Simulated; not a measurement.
# CHGeSi (doublet): wB97M-V, HSE06, B2PLYP, RPA-PBE over vertical spin and charge gaps and displaced geometries, cc-pVDZ

Aim: run CHGeSi (doublet) with these functionals over vertical spin and charge gaps and displaced geometries, and hold them against the top wave-function level at the same points.

Computed with an electronic-structure code, Gaussian basis. Level: cc-pVDZ, all electrons in the functionals, frozen cores in the correlation of double hybrids and RPA.

To be run: wB97M-V, HSE06, B2PLYP, RPA-PBE, at charge 0, doublet; charge 0, quartet; charge 1, singlet; charge 1, triplet; displaced geometry v1; displaced geometry v2 (not every functional at every point).

19 further runs of the same task are left out: 11 that didn't finish, 8 set aside as unsound or not needed. Runs told in other sessions of the task aren't counted.

## 1. The geometry

The geometry is a PBE0/def2-TZVP stationary point (not a proven minimum). No spin-orbit coupling is included. The filled d shell of Ge may be among the frozen orbitals whatever the setting's name suggests.

4 atoms, charge 0, spin multiplicity 2.

Atoms are counted from 1 here; the program's logs count them from 0.

Bond lengths: C1–Si2 1.731 Å, C1–Ge3 1.847 Å, Si2–Ge3 2.493 Å, Si2–H4 1.503 Å. Angles: Si2–C1–Ge3 88.3°, C1–Si2–Ge3 47.8°, C1–Si2–H4 124.3°, Ge3–Si2–H4 172.1°, C1–Ge3–Si2 43.9°.

No dispersion term is added; wB97M-V holds VV10 nonlocal correlation. HSE06 is the plane-wave form.

The geometry shown and the zero of energy belong to the point charge 0, doublet. The yardstick, UCCSD(T), and other wave-function levels (R restricted, U unrestricted, valence and pair active spaces) come from earlier runs.

## 2. wB97M-V, charge 0, doublet

The input, in.yaml:

```yaml
crystal:
  periodic: [false, false, false]
  atoms:
    - {symbol: C, position_ang: [0.000000, -1.107900, 0.611089]}
    - {symbol: Si, position_ang: [0.000000, 0.245705, 1.689545]}
    - {symbol: Ge, position_ang: [0.000000, 0.086328, -0.798527]}
    - {symbol: H, position_ang: [0.000000, 0.133981, 3.188382]}
basis:
  gaussian: {orbitals: cc-pVDZ}
magnetization: {spin_polarized: true, initial_magnetization: 1}
hamiltonian: {xc: {name: wB97M-V}}
output: {forces: true, orbitals: {seedname: orbitals}}
```

Launch:

```console
$ dft run in.yaml --threads 1 --pin off --events-out ev --progress --plain --max-ram 2393MiB
```

The program printed, cut to the lines that bear on the results:

```text
Functional definition: wB97M-V
  name "wB97M-V"
  cite "Mardirossian & Head-Gordon, J. Chem. Phys. 144, 214110 (2016) doi:10.1063/1.4952647"
  cite "Becke, J. Chem. Phys. 107, 8554 (1997) doi:10.1063/1.475007"
  cite "Vydrov & Van Voorhis, J. Chem. Phys. 133, 244103 (2010) doi:10.1063/1.3521275"
  # Of w^i u^j: cxij and so on, Table III.
[...]
  gx(w, u) = 1 - cx + cx01*u + cx10*w
  gss(w, u) = css00 + css04*u^4 + css10*w + css20*w^2 + css43*w^4*u^3
  gos(w, u) = cos00 + cos10*w + (cos20 + cos21*u)*w^2 + (cos60 + cos61*u)*w^6
[...]
      + integral(e_c_pw_mod_opposite_spin*gos(b97_w_opposite, b97_u_opposite)) + vv10(b, c)
689 factors; integrals over basis functions are off by at most 1.1e-3 eV
200 factors; integrals over basis functions are off by at most 8.5e-6 eV
[...]
mean field -65440.01397094 eV, -2404.8761565975 hartree, gradient 5.1e-5 eV, S^2 0.774869; 0 other end points of the search recorded, 0 dependent functions left out
[...]
reference -65440.01400494 eV, -2404.8761578469 hartree; 27, 26 occupied and 37, 38 virtual orbitals, 689 factors
Total energy: -65440.01400494 eV, -2404.8761578469 hartree
Atom 0 at     0.000000    -1.107900     0.611089 Å, force     0.000000    -0.220893    -0.363250 eV/Å
Atom 1 at     0.000000     0.245705     1.689545 Å, force    -0.000000     0.403455     0.271590 eV/Å
Atom 2 at     0.000000     0.086328    -0.798527 Å, force    -0.000000    -0.129876    -0.019338 eV/Å
Atom 3 at     0.000000     0.133981     3.188382 Å, force     0.000000    -0.052686     0.110999 eV/Å
Dipole moment:    -0.000000     0.272172    -0.012254 e Å
```

Wall time 21 s (1 thread of Arm Neoverse V1, shared host); peak memory 0.29 GiB.

From the report: ⟨S²⟩ of the determinant 0.775 (pure doublet: 0.75).

## 3. wB97M-V, charge 0, quartet

Edit in.yaml of step 2 so:

```diff
@@ -9,3 +9,3 @@
   gaussian: {orbitals: cc-pVDZ}
-magnetization: {spin_polarized: true, initial_magnetization: 1}
+magnetization: {spin_polarized: true, initial_magnetization: 3}
 hamiltonian: {xc: {name: wB97M-V}}
```

Launched as before.

The program printed, cut to the lines that bear on the results:

```text
Functional definition: wB97M-V
  name "wB97M-V"
  cite "Mardirossian & Head-Gordon, J. Chem. Phys. 144, 214110 (2016) doi:10.1063/1.4952647"
  cite "Becke, J. Chem. Phys. 107, 8554 (1997) doi:10.1063/1.475007"
  cite "Vydrov & Van Voorhis, J. Chem. Phys. 133, 244103 (2010) doi:10.1063/1.3521275"
  # Of w^i u^j: cxij and so on, Table III.
[...]
  gx(w, u) = 1 - cx + cx01*u + cx10*w
  gss(w, u) = css00 + css04*u^4 + css10*w + css20*w^2 + css43*w^4*u^3
  gos(w, u) = cos00 + cos10*w + (cos20 + cos21*u)*w^2 + (cos60 + cos61*u)*w^6
[...]
      + integral(e_c_pw_mod_opposite_spin*gos(b97_w_opposite, b97_u_opposite)) + vv10(b, c)
689 factors; integrals over basis functions are off by at most 1.1e-3 eV
200 factors; integrals over basis functions are off by at most 8.5e-6 eV
[...]
mean field -65437.23791050 eV, -2404.7741382579 hartree, gradient 6.3e-6 eV, S^2 3.773101; 4 other end points of the search recorded, 0 dependent functions left out
[...]
reference -65437.23794356 eV, -2404.7741394730 hartree; 28, 25 occupied and 36, 39 virtual orbitals, 689 factors
Total energy: -65437.23794356 eV, -2404.7741394730 hartree
Atom 0 at     0.000000    -1.107900     0.611089 Å, force     0.000000    -1.606097    -0.109145 eV/Å
Atom 1 at     0.000000     0.245705     1.689545 Å, force    -0.000000     1.261001     1.472613 eV/Å
Atom 2 at     0.000000     0.086328    -0.798527 Å, force    -0.000000     0.473309    -1.306074 eV/Å
Atom 3 at     0.000000     0.133981     3.188382 Å, force     0.000000    -0.128212    -0.057394 eV/Å
Dipole moment:    -0.000000     0.293454    -0.028163 e Å
```

Wall time 38 s (1 thread of Arm Neoverse V1, shared host); peak memory 0.29 GiB.

From the report: ⟨S²⟩ of the determinant 3.773 (pure quartet: 3.75).

From charge 0, doublet: +267.8 kJ/mol.

## 4. wB97M-V, charge 1, singlet

Edit in.yaml of step 3 so:

```diff
@@ -9,3 +9,4 @@
   gaussian: {orbitals: cc-pVDZ}
-magnetization: {spin_polarized: true, initial_magnetization: 3}
+total_charge: 1
+magnetization: {spin_polarized: true, initial_magnetization: 0}
 hamiltonian: {xc: {name: wB97M-V}}
```

The command is unchanged.

The program printed, cut to the lines that bear on the results:

```text
Functional definition: wB97M-V
  name "wB97M-V"
  cite "Mardirossian & Head-Gordon, J. Chem. Phys. 144, 214110 (2016) doi:10.1063/1.4952647"
  cite "Becke, J. Chem. Phys. 107, 8554 (1997) doi:10.1063/1.475007"
  cite "Vydrov & Van Voorhis, J. Chem. Phys. 133, 244103 (2010) doi:10.1063/1.3521275"
  # Of w^i u^j: cxij and so on, Table III.
[...]
  gx(w, u) = 1 - cx + cx01*u + cx10*w
  gss(w, u) = css00 + css04*u^4 + css10*w + css20*w^2 + css43*w^4*u^3
  gos(w, u) = cos00 + cos10*w + (cos20 + cos21*u)*w^2 + (cos60 + cos61*u)*w^6
[...]
      + integral(e_c_pw_mod_opposite_spin*gos(b97_w_opposite, b97_u_opposite)) + vv10(b, c)
689 factors; integrals over basis functions are off by at most 1.1e-3 eV
200 factors; integrals over basis functions are off by at most 8.5e-6 eV
[...]
mean field -65432.24190975 eV, -2404.5905386166 hartree, gradient 3.5e-6 eV, S^2 0.000000; 3 other end points of the search recorded, 0 dependent functions left out
[...]
reference -65432.24194501 eV, -2404.5905399127 hartree; 26, 26 occupied and 38, 38 virtual orbitals, 689 factors
Total energy: -65432.24194501 eV, -2404.5905399127 hartree
Atom 0 at     0.000000    -1.107900     0.611089 Å, force     0.000000     1.856526     0.828484 eV/Å
Atom 1 at     0.000000     0.245705     1.689545 Å, force    -0.000000    -2.581891     1.505985 eV/Å
Atom 2 at     0.000000     0.086328    -0.798527 Å, force    -0.000000    -0.039152    -2.135077 eV/Å
Atom 3 at     0.000000     0.133981     3.188382 Å, force    -0.000000     0.764517    -0.199392 eV/Å
Dipole moment:    -0.000000     0.350747     0.724792 e Å
```

Wall time 26 s (1 thread of Arm Neoverse V1, shared host); peak memory 0.29 GiB.

From the report: ⟨S²⟩ of the determinant 0.000 (pure singlet: 0.00).

From charge 0, doublet: +749.9 kJ/mol.

## 5. wB97M-V, charge 1, triplet

Edit in.yaml of step 4 so:

```diff
@@ -10,4 +10,4 @@
 total_charge: 1
-magnetization: {spin_polarized: true, initial_magnetization: 0}
+magnetization: {spin_polarized: true, initial_magnetization: 2}
 hamiltonian: {xc: {name: wB97M-V}}
-output: {forces: true, orbitals: {seedname: orbitals}}
+output: {orbitals: {seedname: orbitals}}
```

Launched as before.

The program printed, cut to the lines that bear on the results:

```text
Functional definition: wB97M-V
  name "wB97M-V"
  cite "Mardirossian & Head-Gordon, J. Chem. Phys. 144, 214110 (2016) doi:10.1063/1.4952647"
  cite "Becke, J. Chem. Phys. 107, 8554 (1997) doi:10.1063/1.475007"
  cite "Vydrov & Van Voorhis, J. Chem. Phys. 133, 244103 (2010) doi:10.1063/1.3521275"
  # Of w^i u^j: cxij and so on, Table III.
[...]
  gx(w, u) = 1 - cx + cx01*u + cx10*w
  gss(w, u) = css00 + css04*u^4 + css10*w + css20*w^2 + css43*w^4*u^3
  gos(w, u) = cos00 + cos10*w + (cos20 + cos21*u)*w^2 + (cos60 + cos61*u)*w^6
[...]
      + integral(e_c_pw_mod_opposite_spin*gos(b97_w_opposite, b97_u_opposite)) + vv10(b, c)
689 factors; integrals over basis functions are off by at most 1.1e-3 eV
200 factors; integrals over basis functions are off by at most 8.5e-6 eV
[...]
mean field -65431.20681283 eV, -2404.5524995066 hartree, gradient 1.9e-5 eV, S^2 2.033512; 1 other end points of the search recorded, 0 dependent functions left out
reference -65431.20684810 eV, -2404.5525008027 hartree; 27, 25 occupied and 37, 39 virtual orbitals, 689 factors
Total energy: -65431.20684810 eV, -2404.5525008027 hartree
```

Wall time 25 s (1 thread of Arm Neoverse V1, shared host); peak memory 0.29 GiB.

From the report: ⟨S²⟩ of the determinant 2.034 (pure triplet: 2.00).

From charge 0, doublet: +849.8 kJ/mol.

## 6. wB97M-V, displaced geometry v1

The input, in.yaml:

```yaml
crystal:
  periodic: [false, false, false]
  atoms:
    - {symbol: C, position_ang: [-0.029400, -1.131308, 0.648392]}
    - {symbol: Si, position_ang: [-0.030233, 0.206155, 1.715695]}
    - {symbol: Ge, position_ang: [0.017731, 0.106088, -0.814991]}
    - {symbol: H, position_ang: [-0.085046, 0.090926, 3.201721]}
basis:
  gaussian: {orbitals: cc-pVDZ}
magnetization: {spin_polarized: true, initial_magnetization: 1}
hamiltonian: {xc: {name: wB97M-V}}
output: {forces: true, orbitals: {seedname: orbitals}}
```

The command is unchanged.

The program printed, cut to the lines that bear on the results:

```text
Functional definition: wB97M-V
  name "wB97M-V"
  cite "Mardirossian & Head-Gordon, J. Chem. Phys. 144, 214110 (2016) doi:10.1063/1.4952647"
  cite "Becke, J. Chem. Phys. 107, 8554 (1997) doi:10.1063/1.475007"
  cite "Vydrov & Van Voorhis, J. Chem. Phys. 133, 244103 (2010) doi:10.1063/1.3521275"
  # Of w^i u^j: cxij and so on, Table III.
[...]
  gx(w, u) = 1 - cx + cx01*u + cx10*w
  gss(w, u) = css00 + css04*u^4 + css10*w + css20*w^2 + css43*w^4*u^3
  gos(w, u) = cos00 + cos10*w + (cos20 + cos21*u)*w^2 + (cos60 + cos61*u)*w^6
[...]
      + integral(e_c_pw_mod_opposite_spin*gos(b97_w_opposite, b97_u_opposite)) + vv10(b, c)
689 factors; integrals over basis functions are off by at most 1.1e-3 eV
201 factors; integrals over basis functions are off by at most 8.3e-6 eV
[...]
mean field -65439.93560828 eV, -2404.8732768229 hartree, gradient 8.6e-5 eV, S^2 0.775614; 0 other end points of the search recorded, 0 dependent functions left out
[...]
reference -65439.93564235 eV, -2404.8732780749 hartree; 27, 26 occupied and 37, 38 virtual orbitals, 689 factors
Total energy: -65439.93564235 eV, -2404.8732780749 hartree
Atom 0 at    -0.029400    -1.131308     0.648392 Å, force     0.034324    -0.046948    -1.830202 eV/Å
Atom 1 at    -0.030233     0.206155     1.715695 Å, force     0.008354     0.971953     0.190192 eV/Å
Atom 2 at     0.017731     0.106088    -0.814991 Å, force    -0.036353    -0.897156     1.336708 eV/Å
Atom 3 at    -0.085046     0.090926     3.201721 Å, force    -0.006325    -0.027849     0.303302 eV/Å
Dipole moment:     0.005502     0.285577    -0.072031 e Å
```

Wall time 20 s (1 thread of Arm Neoverse V1, shared host); peak memory 0.28 GiB.

From the report: ⟨S²⟩ of the determinant 0.776 (pure doublet: 0.75).

From charge 0, doublet: +7.6 kJ/mol.

## 7. wB97M-V, displaced geometry v2

The input, in.yaml:

```yaml
crystal:
  periodic: [false, false, false]
  atoms:
    - {symbol: C, position_ang: [0.097117, -1.093906, 0.605854]}
    - {symbol: Si, position_ang: [-0.067757, 0.268073, 1.695904]}
    - {symbol: Ge, position_ang: [0.008863, 0.076272, -0.800348]}
    - {symbol: H, position_ang: [0.091972, 0.068656, 3.204775]}
basis:
  gaussian: {orbitals: cc-pVDZ}
magnetization: {spin_polarized: true, initial_magnetization: 1}
hamiltonian: {xc: {name: wB97M-V}}
output: {forces: true, orbitals: {seedname: orbitals}}
```

The command is unchanged.

The program printed, cut to the lines that bear on the results:

```text
Functional definition: wB97M-V
  name "wB97M-V"
  cite "Mardirossian & Head-Gordon, J. Chem. Phys. 144, 214110 (2016) doi:10.1063/1.4952647"
  cite "Becke, J. Chem. Phys. 107, 8554 (1997) doi:10.1063/1.475007"
  cite "Vydrov & Van Voorhis, J. Chem. Phys. 133, 244103 (2010) doi:10.1063/1.3521275"
  # Of w^i u^j: cxij and so on, Table III.
[...]
  gx(w, u) = 1 - cx + cx01*u + cx10*w
  gss(w, u) = css00 + css04*u^4 + css10*w + css20*w^2 + css43*w^4*u^3
  gos(w, u) = cos00 + cos10*w + (cos20 + cos21*u)*w^2 + (cos60 + cos61*u)*w^6
[...]
      + integral(e_c_pw_mod_opposite_spin*gos(b97_w_opposite, b97_u_opposite)) + vv10(b, c)
689 factors; integrals over basis functions are off by at most 1.1e-3 eV
201 factors; integrals over basis functions are off by at most 7.8e-6 eV
[...]
mean field -65440.01626184 eV, -2404.8762407864 hartree, gradient 2.6e-5 eV, S^2 0.776096; 0 other end points of the search recorded, 0 dependent functions left out
[...]
reference -65440.01629586 eV, -2404.8762420366 hartree; 27, 26 occupied and 37, 38 virtual orbitals, 689 factors
Total energy: -65440.01629586 eV, -2404.8762420366 hartree
Atom 0 at     0.097117    -1.093906     0.605854 Å, force    -0.014694     0.147789     0.119201 eV/Å
Atom 1 at    -0.067757     0.268073     1.695904 Å, force     0.084236    -0.202536     0.481870 eV/Å
Atom 2 at     0.008863     0.076272    -0.800348 Å, force    -0.010283    -0.008337    -0.344465 eV/Å
Atom 3 at     0.091972     0.068656     3.204775 Å, force    -0.059259     0.063083    -0.256606 eV/Å
Dipole moment:    -0.026613     0.264640    -0.027815 e Å
```

Wall time 22 s (1 thread of Arm Neoverse V1, shared host); peak memory 0.28 GiB.

From the report: ⟨S²⟩ of the determinant 0.776 (pure doublet: 0.75).

From charge 0, doublet: -0.2 kJ/mol.

## 8. HSE06, charge 0, doublet

The input, in.yaml:

```yaml
crystal:
  periodic: [false, false, false]
  atoms:
    - {symbol: C, position_ang: [0.000000, -1.107900, 0.611089]}
    - {symbol: Si, position_ang: [0.000000, 0.245705, 1.689545]}
    - {symbol: Ge, position_ang: [0.000000, 0.086328, -0.798527]}
    - {symbol: H, position_ang: [0.000000, 0.133981, 3.188382]}
basis:
  gaussian: {orbitals: cc-pVDZ}
magnetization: {spin_polarized: true, initial_magnetization: 1}
hamiltonian: {xc: {name: HSE06}}
```

Launched as before.

The program printed, cut to the lines that bear on the results:

```text
Functional definition: HSE06
  name "HSE06"
  cite "Heyd, Scuseria & Ernzerhof, J. Chem. Phys. 118, 8207 (2003) doi:10.1063/1.1564060"
  cite "Krukau, Vydrov, Izmaylov & Scuseria, J. Chem. Phys. 125, 224106 (2006) doi:10.1063/1.2404663"
  cite "Heyd & Scuseria, J. Chem. Phys. 120, 7274 (2004) doi:10.1063/1.1668634"
  cite "Ernzerhof & Perdew, J. Chem. Phys. 109, 3313 (1998) doi:10.1063/1.476928"
  cite "Perdew, Burke & Ernzerhof, Phys. Rev. Lett. 77, 3865 (1996) doi:10.1103/PhysRevLett.77.3865"
  parent pbe
[...]
  # The whole range is PBE's own exchange, as in plane waves. The composition of these papers is wPBEh.
[...]
689 factors; integrals over basis functions are off by at most 1.1e-3 eV
62 factors; integrals over basis functions are off by at most 5.0e-7 eV
[...]
mean field -65432.12204243 eV, -2404.5861335739 hartree, gradient 4.3e-5 eV, S^2 0.781311; 0 other end points of the search recorded, 0 dependent functions left out
reference -65432.12207120 eV, -2404.5861346314 hartree; 27, 26 occupied and 37, 38 virtual orbitals, 689 factors
Total energy: -65432.12207120 eV, -2404.5861346314 hartree
```

Wall time 4.4 s (1 thread of Arm Neoverse V1, shared host).

From the report: ⟨S²⟩ of the determinant 0.781 (pure doublet: 0.75).

## 9. HSE06, charge 0, quartet

Edit in.yaml of step 8 so:

```diff
@@ -9,3 +9,3 @@
   gaussian: {orbitals: cc-pVDZ}
-magnetization: {spin_polarized: true, initial_magnetization: 1}
+magnetization: {spin_polarized: true, initial_magnetization: 3}
 hamiltonian: {xc: {name: HSE06}}
```

The command is unchanged.

The program printed, cut to the lines that bear on the results:

```text
Functional definition: HSE06
  name "HSE06"
  cite "Heyd, Scuseria & Ernzerhof, J. Chem. Phys. 118, 8207 (2003) doi:10.1063/1.1564060"
  cite "Krukau, Vydrov, Izmaylov & Scuseria, J. Chem. Phys. 125, 224106 (2006) doi:10.1063/1.2404663"
  cite "Heyd & Scuseria, J. Chem. Phys. 120, 7274 (2004) doi:10.1063/1.1668634"
  cite "Ernzerhof & Perdew, J. Chem. Phys. 109, 3313 (1998) doi:10.1063/1.476928"
  cite "Perdew, Burke & Ernzerhof, Phys. Rev. Lett. 77, 3865 (1996) doi:10.1103/PhysRevLett.77.3865"
  parent pbe
[...]
  # The whole range is PBE's own exchange, as in plane waves. The composition of these papers is wPBEh.
[...]
689 factors; integrals over basis functions are off by at most 1.1e-3 eV
62 factors; integrals over basis functions are off by at most 5.0e-7 eV
[...]
mean field -65429.58292943 eV, -2404.4928228924 hartree, gradient 8.8e-6 eV, S^2 3.788679; 7 other end points of the search recorded, 0 dependent functions left out
reference -65429.58296139 eV, -2404.4928240669 hartree; 28, 25 occupied and 36, 39 virtual orbitals, 689 factors
Total energy: -65429.58296139 eV, -2404.4928240669 hartree
```

Wall time 12 s (1 thread of Arm Neoverse V1, shared host).

From the report: ⟨S²⟩ of the determinant 3.789 (pure quartet: 3.75).

From charge 0, doublet: +245.0 kJ/mol.

## 10. HSE06, charge 1, singlet

Edit in.yaml of step 9 so:

```diff
@@ -9,3 +9,4 @@
   gaussian: {orbitals: cc-pVDZ}
-magnetization: {spin_polarized: true, initial_magnetization: 3}
+total_charge: 1
+magnetization: {spin_polarized: true, initial_magnetization: 0}
 hamiltonian: {xc: {name: HSE06}}
```

The command is unchanged.

The program printed, cut to the lines that bear on the results:

```text
Functional definition: HSE06
  name "HSE06"
  cite "Heyd, Scuseria & Ernzerhof, J. Chem. Phys. 118, 8207 (2003) doi:10.1063/1.1564060"
  cite "Krukau, Vydrov, Izmaylov & Scuseria, J. Chem. Phys. 125, 224106 (2006) doi:10.1063/1.2404663"
  cite "Heyd & Scuseria, J. Chem. Phys. 120, 7274 (2004) doi:10.1063/1.1668634"
  cite "Ernzerhof & Perdew, J. Chem. Phys. 109, 3313 (1998) doi:10.1063/1.476928"
  cite "Perdew, Burke & Ernzerhof, Phys. Rev. Lett. 77, 3865 (1996) doi:10.1103/PhysRevLett.77.3865"
  parent pbe
[...]
  # The whole range is PBE's own exchange, as in plane waves. The composition of these papers is wPBEh.
[...]
689 factors; integrals over basis functions are off by at most 1.1e-3 eV
62 factors; integrals over basis functions are off by at most 5.0e-7 eV
[...]
mean field -65424.12866625 eV, -2404.2923824175 hartree, gradient 1.3e-5 eV, S^2 0.117277; 6 other end points of the search recorded, 0 dependent functions left out
reference -65424.12869553 eV, -2404.2923834937 hartree; 26, 26 occupied and 38, 38 virtual orbitals, 689 factors
Total energy: -65424.12869553 eV, -2404.2923834937 hartree
```

Wall time 11 s (1 thread of Arm Neoverse V1, shared host).

From the report: ⟨S²⟩ of the determinant 0.117 (pure singlet: 0.00).

From charge 0, doublet: +771.2 kJ/mol.

## 11. B2PLYP, charge 0, doublet

Edit in.yaml of step 10 so:

```diff
@@ -9,4 +9,4 @@
   gaussian: {orbitals: cc-pVDZ}
-total_charge: 1
-magnetization: {spin_polarized: true, initial_magnetization: 0}
-hamiltonian: {xc: {name: HSE06}}
+magnetization: {spin_polarized: true, initial_magnetization: 1}
+hamiltonian: {xc: {name: B2PLYP}}
+correlation: {electrons: outside_noble_gas}
```

Same command.

The program printed, cut to the lines that bear on the results:

```text
Functional definition: B2PLYP
  name "B2PLYP"
  cite "Grimme, J. Chem. Phys. 124, 034108 (2006) doi:10.1063/1.2148954"
  cite "Becke, Phys. Rev. A 38, 3098 (1988) doi:10.1103/PhysRevA.38.3098"
  cite "Lee, Yang & Parr, Phys. Rev. B 37, 785 (1988) doi:10.1103/PhysRevB.37.785"
[...]
689 factors; integrals over basis functions are off by at most 1.1e-3 eV
[...]
mean field -65425.53069624 eV, -2404.3439060692 hartree, gradient 3.9e-6 eV, S^2 0.809814; 2 other end points of the search recorded, 0 dependent functions left out
20 core orbitals not correlated: weight in the atoms' cores, before any rotation towards them, 0.998 or more for the frozen orbitals, at most 0.001 for the correlated occupied ones
reference -65425.53082657 eV, -2404.3439108589 hartree; 7, 6 occupied and 37, 38 virtual orbitals, 689 factors
second order -9.89355301 eV of doubles, -0.00000000 eV of singles
Total energy: -65428.20208588 eV, -2404.4420778280 hartree
```

Run time: 6.5 s. Hardware: 1 thread of Arm Neoverse V1, shared host.

From the report: ⟨S²⟩ of the determinant 0.810 (pure doublet: 0.75).

(Continued in part 2 of 2.)
